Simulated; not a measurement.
# GeSb2Te4: Mg on a Sb site

What does Mg on a Sb site do to the electrons of GeSb2Te4 (R3m host)? The defect is relaxed in a supercell and its densities are compared with the perfect crystal's.

Computed with an electronic-structure code (DFT PBE, scalar-relativistic, plane waves, PAW, unless a step's input says otherwise).

**1. The structure to begin with**

Symmetry: R3m, No. 160, trigonal system. The conventional cell has a = 4.309 Å, b = 4.309 Å, c = 41.691 Å, α = 90.00°, β = 90.00°, γ = 120.00°. Ge (site symmetry 3m) has 6 Te at 2.86 to 3.32 Å in its first shell of neighbours. Sb (site symmetry 3m) is surrounded by 6 Te at 3.02 to 3.21 Å. Sb (site symmetry 3m) is surrounded by 6 Te at 3.03 to 3.16 Å. Around Te (site symmetry 3m) lie 3 Ge at 2.86 Å. Around Te (site symmetry 3m) lie 3 Sb at 3.02 Å. Around Te (site symmetry 3m) lie 6 Sb at 3.16 to 3.21 Å. Around Te (site symmetry 3m) lie 3 Sb at 3.03 Å and 3 Ge at 3.32 Å.

Structure file:

```
CELL_PARAMETERS angstrom
8.61892 0.00000 0.00000
-2.15473 -1.24403 -13.89708
0.00000 14.92841 0.00000
ATOMIC_POSITIONS crystal
Ge 0.57216 0.28863 0.85739
Ge 0.32216 0.28863 0.60739
Ge 0.07216 0.28863 0.35739
Ge 0.82216 0.28863 0.10739
Ge 0.07216 0.28863 0.85739
Ge 0.82216 0.28863 0.60739
Ge 0.57216 0.28863 0.35739
Ge 0.32216 0.28863 0.10739
Sb 0.68010 0.72042 0.89337
Sb 0.43010 0.72042 0.64337
Sb 0.18010 0.72042 0.39337
Sb 0.93010 0.72042 0.14337
Sb 0.18010 0.72042 0.89337
Sb 0.93010 0.72042 0.64337
Sb 0.68010 0.72042 0.39337
Sb 0.43010 0.72042 0.14337
Sb 0.25151 0.00604 0.75050
Sb 0.00151 0.00604 0.50050
Sb 0.75151 0.00604 0.25050
Sb 0.50151 0.00604 0.00050
Sb 0.75151 0.00604 0.75050
Sb 0.50151 0.00604 0.50050
Sb 0.25151 0.00604 0.25050
Sb 0.00151 0.00604 0.00050
Te 0.34767 0.39069 0.78256
Te 0.09767 0.39069 0.53256
Te 0.84767 0.39069 0.28256
Te 0.59767 0.39069 0.03256
Te 0.84767 0.39069 0.78256
Te 0.59767 0.39069 0.53256
Te 0.34767 0.39069 0.28256
Te 0.09767 0.39069 0.03256
Te 0.89938 0.59751 0.96646
Te 0.64938 0.59751 0.71646
Te 0.39938 0.59751 0.46646
Te 0.14938 0.59751 0.21646
Te 0.39938 0.59751 0.96646
Te 0.14938 0.59751 0.71646
Te 0.89938 0.59751 0.46646
Te 0.64938 0.59751 0.21646
Te 0.46647 0.86589 0.82216
Te 0.21647 0.86589 0.57216
Te 0.96647 0.86589 0.32216
Te 0.71647 0.86589 0.07216
Te 0.96647 0.86589 0.82216
Te 0.71647 0.86589 0.57216
Te 0.46647 0.86589 0.32216
Te 0.21647 0.86589 0.07216
Te 0.78271 0.13084 0.92757
Te 0.53271 0.13084 0.67757
Te 0.28271 0.13084 0.42757
Te 0.03271 0.13084 0.17757
Te 0.28271 0.13084 0.92757
Te 0.03271 0.13084 0.67757
Te 0.78271 0.13084 0.42757
Te 0.53271 0.13084 0.17757
```

The runs take a perfect supercell of 56 atoms; the defect goes to fractional position (0.680, 0.720, 0.893).

**2. The perfect supercell**

input.yaml reads:

```yaml
crystal:
  lattice:
    - [8.61892, 0.0, -1.0e-06]
    - [-2.15473, -1.244034, -13.897081]
    - [0.0, 14.928408, -1.0e-06]
  atoms:
    - { symbol: Ge, position: [0.572158, 0.288631, 0.857386] }
    - { symbol: Ge, position: [0.322158, 0.288631, 0.607386] }
    - { symbol: Ge, position: [0.072158, 0.288631, 0.357386] }
    - { symbol: Ge, position: [0.822158, 0.288631, 0.107386] }
    - { symbol: Ge, position: [0.072158, 0.288631, 0.857386] }
    - { symbol: Ge, position: [0.822158, 0.288631, 0.607386] }
    - { symbol: Ge, position: [0.572158, 0.288631, 0.357386] }
    - { symbol: Ge, position: [0.322158, 0.288631, 0.107386] }
    - { symbol: Sb, position: [0.680104, 0.720416, 0.893368] }
    - { symbol: Sb, position: [0.430104, 0.720416, 0.643368] }
    - { symbol: Sb, position: [0.180104, 0.720416, 0.393368] }
    - { symbol: Sb, position: [0.930104, 0.720416, 0.143368] }
    - { symbol: Sb, position: [0.180104, 0.720416, 0.893368] }
    - { symbol: Sb, position: [0.930104, 0.720416, 0.643368] }
    - { symbol: Sb, position: [0.680104, 0.720416, 0.393368] }
    - { symbol: Sb, position: [0.430104, 0.720416, 0.143368] }
    - { symbol: Sb, position: [0.251509, 0.006036, 0.750503] }
    - { symbol: Sb, position: [0.001509, 0.006036, 0.500503] }
    - { symbol: Sb, position: [0.751509, 0.006036, 0.250503] }
    - { symbol: Sb, position: [0.501509, 0.006036, 0.000503] }
    - { symbol: Sb, position: [0.751509, 0.006036, 0.750503] }
    - { symbol: Sb, position: [0.501509, 0.006036, 0.500503] }
    - { symbol: Sb, position: [0.251509, 0.006036, 0.250503] }
    - { symbol: Sb, position: [0.001509, 0.006036, 0.000503] }
    - { symbol: Te, position: [0.347673, 0.390692, 0.782558] }
    - { symbol: Te, position: [0.097673, 0.390692, 0.532558] }
    - { symbol: Te, position: [0.847673, 0.390692, 0.282558] }
    - { symbol: Te, position: [0.597673, 0.390692, 0.032558] }
    - { symbol: Te, position: [0.847673, 0.390692, 0.782558] }
    - { symbol: Te, position: [0.597673, 0.390692, 0.532558] }
    - { symbol: Te, position: [0.347673, 0.390692, 0.282558] }
    - { symbol: Te, position: [0.097673, 0.390692, 0.032558] }
    - { symbol: Te, position: [0.899377, 0.597507, 0.966459] }
    - { symbol: Te, position: [0.649377, 0.597507, 0.716459] }
    - { symbol: Te, position: [0.399377, 0.597507, 0.466459] }
    - { symbol: Te, position: [0.149377, 0.597507, 0.216459] }
    - { symbol: Te, position: [0.399377, 0.597507, 0.966459] }
    - { symbol: Te, position: [0.149377, 0.597507, 0.716459] }
    - { symbol: Te, position: [0.899377, 0.597507, 0.466459] }
    - { symbol: Te, position: [0.649377, 0.597507, 0.216459] }
    - { symbol: Te, position: [0.466473, 0.865892, 0.822158] }
    - { symbol: Te, position: [0.216473, 0.865892, 0.572158] }
    - { symbol: Te, position: [0.966473, 0.865892, 0.322158] }
    - { symbol: Te, position: [0.716473, 0.865892, 0.072158] }
    - { symbol: Te, position: [0.966473, 0.865892, 0.822158] }
    - { symbol: Te, position: [0.716473, 0.865892, 0.572158] }
    - { symbol: Te, position: [0.466473, 0.865892, 0.322158] }
    - { symbol: Te, position: [0.216473, 0.865892, 0.072158] }
    - { symbol: Te, position: [0.78271, 0.130839, 0.92757] }
    - { symbol: Te, position: [0.53271, 0.130839, 0.67757] }
    - { symbol: Te, position: [0.28271, 0.130839, 0.42757] }
    - { symbol: Te, position: [0.03271, 0.130839, 0.17757] }
    - { symbol: Te, position: [0.282709, 0.130837, 0.92757] }
    - { symbol: Te, position: [0.032709, 0.130837, 0.67757] }
    - { symbol: Te, position: [0.782709, 0.130837, 0.42757] }
    - { symbol: Te, position: [0.532709, 0.130837, 0.17757] }
basis:
  ecutwfc: 420
  fft_grid_basis: typed
kpoints:
  mp_grid: { grid: [2, 1, 1] }
hamiltonian:
  xc: pbe
  pseudopotentials: { kind: paw }
scf:
  occupations: { method: gaussian, width: 0.05 }
output:
  forces: true
  stress: false
  eigenvalues: true
  bader: false
  write_density: true
  volumetric_format: npy
```

Launch:

```sh
$ dft run input.yaml --threads 8 --pin off --max-ram 16384MiB --backend cpu --events-out ev --progress --plain --runs-dir out
```

The log of the run, cut to the lines that bear on the results:

```text
Warning: the atoms were moved onto the symmetric positions of the space group found under crystal.symmetry.tolerance 1.0e-5 (fractional; no operation is sought that the atoms, as they stand in a round, miss by more than twice it, and no atom is moved by as much as it), and the run uses [...]
Warning: RAYON_NUM_THREADS=8 ignored (pool sized by the plan → 8); use --threads N
[...]
Pseudopotentials: kind: paw
Pseudopotential: Ge, paw, valence charge 14, recommended cutoff 420 eV (normal), Ge.paw
Pseudopotential: Sb, paw, valence charge 15, recommended cutoff 420 eV (normal), Sb.paw
Pseudopotential: Te, paw, valence charge 16, recommended cutoff 420 eV (normal), Te.paw
Functional definition: PBE
[...]
Crystal: 56 atoms, lattice volume = 1788.092 Å³
Basis set: ecut = 420 eV, 34933 PW (Γ), exchange–correlation on 120×192×200 points (8 copies of the dense FFT grid, shifted against one another)
Bands: 519, of which v1, the nominal top of the filled ones, is band 432 counted from 1 (431 counted from 0)
Symmetry: 8 space group operations
Space group: R3m (ITA 160), of the structure as read, at distance tolerance 1.2e-4 Å
k-points: 2
[...]
SCF iter   1: F=—  HF=-361476.331257 eV  |F-HF|=—  |Δ(HF+E_count)|=         —  Δρ=1.73e-3  dr2=1.25e-1  ethr=1.77e-3  ⟨swp⟩=6.0  Hψ=3811  notcnv=0  defer=14
[...]
SCF iter  10: F=-361476.283179 eV  HF=-361476.283179 eV  |F-HF|=1.46e-8  |Δ(HF+E_count)|=   1.13e-7  Δρ=9.07e-7  dr2=2.26e-8  ethr=1.16e-11  ⟨swp⟩=10.5  Hψ=4555  notcnv=0
[...]
SCF converged after 10 iterations
Free energy (F): -361476.283179 eV
[...]
E sigma→0 (E₀):  -361476.283179 eV
Fermi energy:    8.887220 eV
[...]
--- Forces (eV/Å), atoms counted from 1 ---
  atom   1  Ge     0.01583950    -0.03312005    -0.06033515
  atom   2  Ge     0.01583950    -0.03312005    -0.06033515
  atom   3  Ge     0.01583950    -0.03312005    -0.06033515
  atom   4  Ge     0.01583950    -0.03312005    -0.06033515
  atom   5  Ge     0.01583950    -0.03312005    -0.06033515
  atom   6  Ge     0.01583950    -0.03312005    -0.06033515
  atom   7  Ge     0.01583950    -0.03312005    -0.06033515
  atom   8  Ge     0.01583950    -0.03312005    -0.06033515
[...]
--- Band table (eV) ---
[...]
```

Wall time 38 s (8 threads of AMD EPYC 7R43 (Zen 3), shared host); peak memory 7.7 GiB.

**3. Relaxing the defect cell**

Atoms within 3.2 Å of the site are nudged at random by about 0.03 Å, and the nearest get small starting moments, so that symmetry and spin can break.

Changes to input.yaml since step 2:

```diff
@@ -14,3 +14,3 @@
     - { symbol: Ge, position: [0.322158, 0.288631, 0.107386] }
-    - { symbol: Sb, position: [0.680104, 0.720416, 0.893368] }
+    - { symbol: Mg, position: [0.6774272979, 0.722296849, 0.893439732], spin: 0.5 }
     - { symbol: Sb, position: [0.430104, 0.720416, 0.643368] }
@@ -38,7 +38,7 @@
     - { symbol: Te, position: [0.097673, 0.390692, 0.032558] }
-    - { symbol: Te, position: [0.899377, 0.597507, 0.966459] }
-    - { symbol: Te, position: [0.649377, 0.597507, 0.716459] }
+    - { symbol: Te, position: [0.898340015, 0.5968677575, 0.9676957528], spin: 0.5 }
+    - { symbol: Te, position: [0.6522234829, 0.5997720294, 0.7155069784], spin: 0.5 }
     - { symbol: Te, position: [0.399377, 0.597507, 0.466459] }
     - { symbol: Te, position: [0.149377, 0.597507, 0.216459] }
-    - { symbol: Te, position: [0.399377, 0.597507, 0.966459] }
+    - { symbol: Te, position: [0.3985730263, 0.5953156835, 0.964645289], spin: 0.5 }
     - { symbol: Te, position: [0.149377, 0.597507, 0.716459] }
@@ -62,2 +62,4 @@
     - { symbol: Te, position: [0.532709, 0.130837, 0.17757] }
+magnetization:
+  spin_polarized: true
 basis:
@@ -75,5 +77,10 @@
   stress: false
-  eigenvalues: true
+  eigenvalues: false
   bader: false
-  write_density: true
+  write_density: false
   volumetric_format: npy
+  populations: true
+relax:
+  adjacent_minimum: "off"
+  max_steps: 30
+  f_tol: 0.05
```

Launch:

```sh
$ dft run input.yaml --threads 8 --pin off --max-ram 16384MiB --backend cpu --events-out ev --progress --plain --runs-dir out
```

The log of the run, cut to the lines that bear on the results:

```text
settings of this run that can trade accuracy for cost: output.eigenvalues: false. Do not mix this run's numbers with those of runs without the same settings; the input reference describes each key
Warning: RAYON_NUM_THREADS=8 ignored (pool sized by the plan → 8); use --threads N
[...]
Pseudopotentials: kind: paw
Pseudopotential: Ge, paw, valence charge 14, recommended cutoff 420 eV (normal), Ge.paw
Pseudopotential: Mg, paw, valence charge 10, recommended cutoff 420 eV (normal), Mg.paw
Pseudopotential: Sb, paw, valence charge 15, recommended cutoff 420 eV (normal), Sb.paw
Pseudopotential: Te, paw, valence charge 16, recommended cutoff 420 eV (normal), Te.paw
Functional definition: PBE
[...]
Crystal: 56 atoms, lattice volume = 1788.092 Å³
Basis set: ecut = 420 eV, 34933 PW (Γ), exchange–correlation on 120×192×200 points (8 copies of the dense FFT grid, shifted against one another)
Bands: 517, of which v1, the nominal top of the filled ones, is band 430 counted from 1 (429 counted from 0)
Symmetry: 1 space group operations
[...]
WARN: the starting moments were not kept: the SCF closed with an absolute magnetisation of 4.1e-3 μB, where they sum to 2 μB in size (4 sites). That is at most 0.1 of that sum. Measured as dr2_m measures the in/out step, that magnetisation stands 1.4e-7 eV from none, at or under the [...]
    28     Te     15.9271    -0.0000
    29     Te     15.9267    -0.0000
    30     Te     15.9328    -0.0000
    31     Te     15.9088    -0.0000
    32     Te     16.2715    -0.0000
    33     Te     16.2735     0.0000
    34     Te     16.0388     0.0000
    35     Te     16.0356     0.0000
    36     Te     16.2746     0.0000
    37     Te     16.0258     0.0000
    38     Te     16.0401     0.0000
    39     Te     16.0312     0.0000
    40     Te     16.3336     0.0000
    41     Te     16.1984     0.0000
    42     Te     16.2002     0.0000
    43     Te     16.3363    -0.0000
    44     Te     16.3346    -0.0000
    45     Te     16.1914    -0.0000
    46     Te     16.2028     0.0000
    47     Te     16.1916    -0.0000
    48     Te     16.0092    -0.0000
    49     Te     16.0229    -0.0000
    50     Te     16.0089    -0.0000
    51     Te     16.0080    -0.0000
    52     Te     16.0140    -0.0000
    53     Te     16.0208    -0.0000
    54     Te     16.0137    -0.0000
    55     Te     16.0009    -0.0000
  spilling = 0.002548 (of n_electrons = 859.000000)
settings of this run that can trade accuracy for cost: output.eigenvalues: false. Do not mix this run's numbers with those of runs without the same settings; the input reference describes each key
```

Wall time 4.7 min (8 threads of AMD EPYC 7R43 (Zen 3), shared host); peak memory 12 GiB.

```
step  energy from step 1 (eV)  largest force component (eV/Å)
   1                    0.000                           0.699
   2                   -0.139                           0.414
   3                   -0.235                           0.050
   4                   -0.240                           0.046
```

**4. The neutral defect**

input.yaml reads:

```yaml
crystal:
  lattice:
    - [8.61892, 0.0, -1.0e-06]
    - [-2.15473, -1.244034, -13.897081]
    - [0.0, 14.928408, -1.0e-06]
  atoms:
    - { symbol: Ge, position: [0.5720697339, 0.2906718116, 0.8557903184] }
    - { symbol: Ge, position: [0.3206901944, 0.2892403894, 0.606102968] }
    - { symbol: Ge, position: [0.0711492861, 0.2898970826, 0.3566362475] }
    - { symbol: Ge, position: [0.8209093805, 0.2888782085, 0.1051321966] }
    - { symbol: Ge, position: [0.0693427465, 0.2897145006, 0.8563471282] }
    - { symbol: Ge, position: [0.8200236257, 0.2894957402, 0.6062679775] }
    - { symbol: Ge, position: [0.5707106725, 0.2872248801, 0.3557361735] }
    - { symbol: Ge, position: [0.3203966362, 0.2889163668, 0.1049398323] }
    - { symbol: Mg, position: [0.6816616468, 0.7250043904, 0.8951836839], spin: 0.2 }
    - { symbol: Sb, position: [0.4333168953, 0.7171294974, 0.6466648929] }
    - { symbol: Sb, position: [0.1811561306, 0.7189662263, 0.3943967687] }
    - { symbol: Sb, position: [0.9308271394, 0.7166228772, 0.1416922555] }
    - { symbol: Sb, position: [0.1802802433, 0.716315779, 0.8962820862] }
    - { symbol: Sb, position: [0.9296384731, 0.7180929862, 0.6462658335] }
    - { symbol: Sb, position: [0.6805423492, 0.718318144, 0.3934068291] }
    - { symbol: Sb, position: [0.4297233643, 0.7170628799, 0.1417453244] }
    - { symbol: Sb, position: [0.2509570174, 0.0060645147, 0.7502087697] }
    - { symbol: Sb, position: [0.0016712674, 0.0057237402, 0.500498901] }
    - { symbol: Sb, position: [0.7517668898, 0.0067786042, 0.2498341022] }
    - { symbol: Sb, position: [0.5032201712, 0.0057131294, 0.0006149474] }
    - { symbol: Sb, position: [0.7511635914, 0.0048235931, 0.751038463] }
    - { symbol: Sb, position: [0.5006916587, 0.0061971551, 0.500580084] }
    - { symbol: Sb, position: [0.252126598, 0.0068887408, 0.2508938235] }
    - { symbol: Sb, position: [0.002717431, 0.0075284173, -0.0003088054] }
    - { symbol: Te, position: [0.344838809, 0.3893691253, 0.7818028668] }
    - { symbol: Te, position: [0.0941515329, 0.390720849, 0.5322117233] }
    - { symbol: Te, position: [0.8451634058, 0.3883485536, 0.2803072622] }
    - { symbol: Te, position: [0.5953634551, 0.3911916491, 0.0309265216] }
    - { symbol: Te, position: [0.8451138274, 0.3923184181, 0.7809323207] }
    - { symbol: Te, position: [0.5955361064, 0.3886860757, 0.5305631586] }
    - { symbol: Te, position: [0.3453496633, 0.3887817243, 0.2811837968] }
    - { symbol: Te, position: [0.09489174, 0.3880990187, 0.0325002019] }
    - { symbol: Te, position: [0.8970790117, 0.6039507016, 0.9664795982], spin: 0.2 }
    - { symbol: Te, position: [0.6542034152, 0.6041867222, 0.72337677], spin: 0.2 }
    - { symbol: Te, position: [0.4010410124, 0.5969301975, 0.4674854072] }
    - { symbol: Te, position: [0.1511554513, 0.5968541054, 0.2183538177] }
    - { symbol: Te, position: [0.4094869169, 0.6042597749, 0.9671280213], spin: 0.2 }
    - { symbol: Te, position: [0.1517402005, 0.5959409378, 0.7186186264] }
    - { symbol: Te, position: [0.9014464513, 0.598146691, 0.4677392627] }
    - { symbol: Te, position: [0.6501882866, 0.5962729719, 0.2160167747] }
    - { symbol: Te, position: [0.4709033388, 0.8640307016, 0.8233758038] }
    - { symbol: Te, position: [0.2172276163, 0.8669170931, 0.5725449423] }
    - { symbol: Te, position: [0.9669495314, 0.866497897, 0.3228898567] }
    - { symbol: Te, position: [0.717168987, 0.8638281477, 0.0677463282] }
    - { symbol: Te, position: [0.9604998846, 0.8642737708, 0.8231779044] }
    - { symbol: Te, position: [0.716879641, 0.8656991323, 0.5722404312] }
    - { symbol: Te, position: [0.4673301049, 0.8664912889, 0.3232806801] }
    - { symbol: Te, position: [0.2164016718, 0.8667388164, 0.0724438025] }
    - { symbol: Te, position: [0.7826490348, 0.1322061341, 0.9274900254] }
    - { symbol: Te, position: [0.5315395668, 0.1306071788, 0.677625031] }
    - { symbol: Te, position: [0.2821585359, 0.132005752, 0.4270615013] }
    - { symbol: Te, position: [0.0331794962, 0.1317529283, 0.1770480508] }
    - { symbol: Te, position: [0.2843132758, 0.1314982451, 0.9275441297] }
    - { symbol: Te, position: [0.0317633998, 0.1307419064, 0.6780271503] }
    - { symbol: Te, position: [0.7823310083, 0.1314200792, 0.4267668697] }
    - { symbol: Te, position: [0.5335593005, 0.1313750767, 0.1777193129] }
magnetization:
  spin_polarized: true
basis:
  ecutwfc: 420
  fft_grid_basis: typed
kpoints:
  mp_grid: { grid: [2, 1, 1] }
hamiltonian:
  xc: pbe
  pseudopotentials: { kind: paw }
scf:
  occupations: { method: gaussian, width: 0.05 }
output:
  forces: true
  stress: false
  eigenvalues: true
  bader: true
  write_density: true
  volumetric_format: npy
  populations: true
```

Launch:

```sh
$ dft run input.yaml --threads 8 --pin off --max-ram 16384MiB --backend cpu --events-out ev --progress --plain --runs-dir out
```

The log of the run, cut to the lines that bear on the results:

```text
Warning: RAYON_NUM_THREADS=8 ignored (pool sized by the plan → 8); use --threads N
[...]
Pseudopotentials: kind: paw
Pseudopotential: Ge, paw, valence charge 14, recommended cutoff 420 eV (normal), Ge.paw
Pseudopotential: Mg, paw, valence charge 10, recommended cutoff 420 eV (normal), Mg.paw
Pseudopotential: Sb, paw, valence charge 15, recommended cutoff 420 eV (normal), Sb.paw
Pseudopotential: Te, paw, valence charge 16, recommended cutoff 420 eV (normal), Te.paw
Functional definition: PBE
[...]
Crystal: 56 atoms, lattice volume = 1788.092 Å³
Basis set: ecut = 420 eV, 34933 PW (Γ), exchange–correlation on 120×192×200 points (8 copies of the dense FFT grid, shifted against one another)
Bands: 516, of which v1, the nominal top of the filled ones, is band 430 counted from 1 (429 counted from 0)
Symmetry: 1 space group operations
Space group: P1 (ITA 1), of the structure as read, at distance tolerance 1.2e-4 Å
Magnetic group: BNS 1.1 (UNI 1), of the structure as read, at distance tolerance 1.2e-4 Å
k-points: 2
[...]
WARN: the starting moments were not kept: the SCF closed with an absolute magnetisation of 7.1e-5 μB, where they sum to 0.8 μB in size (4 sites). That is at most 0.1 of that sum. Measured as dr2_m measures the in/out step, that magnetisation stands 4.9e-11 eV from none, at or under the [...]
    30     Te     -0.3286     0.0000     0.0000
    31     Te     -0.3144     0.0000     0.0000
    32     Te     -0.5230     0.0000     0.0000
    33     Te     -0.5228     0.0000     0.0000
    34     Te     -0.2708     0.0000     0.0000
    35     Te     -0.2704     0.0000     0.0000
    36     Te     -0.5268     0.0000     0.0000
    37     Te     -0.2604     0.0000     0.0000
    38     Te     -0.2743     0.0000     0.0000
    39     Te     -0.2660     0.0000     0.0000
    40     Te     -0.6271     0.0000     0.0000
    41     Te     -0.4692     0.0000     0.0000
    42     Te     -0.4698     0.0000     0.0000
    43     Te     -0.6292     0.0000     0.0000
    44     Te     -0.6261     0.0000     0.0000
    45     Te     -0.4639     0.0000     0.0000
    46     Te     -0.4718     0.0000     0.0000
    47     Te     -0.4630     0.0000     0.0000
    48     Te     -0.3564     0.0000     0.0000
    49     Te     -0.3680     0.0000     0.0000
    50     Te     -0.3562     0.0000     0.0000
    51     Te     -0.3528     0.0000     0.0000
    52     Te     -0.3579     0.0000     0.0000
    53     Te     -0.3658     0.0000     0.0000
    54     Te     -0.3605     0.0000     0.0000
    55     Te     -0.3491     0.0000     0.0000
  estimated error of the sums over rays = 4.4e-4 e
```

Wall time 3.7 min (8 threads of AMD EPYC 7R43 (Zen 3), shared host); peak memory 12 GiB.

Density of the defect cell less that of the perfect one in a lattice plane of the grid's cell (edges 8.62 and 14.93 Å, at 0.716 of the third edge), which holds Mg and Sb.

Ten even steps from '0' (-1.32 e/Å³) to '9' (1.13 e/Å³):
```
55665555422455
55695555379355
55345555400455
55555555555555
55555555555555
55555565555556
55555398555559
55555425555543
55555555555555
55555555555555
55555555555555
55485555557555
55455555555555
55555555555555
55555555555555
55555555555555
65555555555545
55555565555556
55555555555555
55555555555555
```
Columns run along the first of these edges and rows up along the second, over one cell in 14 and 20 even steps from the bottom left corner. Atoms in the plane (fractional): Mg at (0.68, 0.90), Sb at (0.43, 0.65), Sb at (0.18, 0.39), Sb at (0.93, 0.14), Sb at (0.18, 0.90), Sb at (0.93, 0.65), Sb at (0.68, 0.39), Sb at (0.43, 0.14).

(Continued in part 2 of 2.)
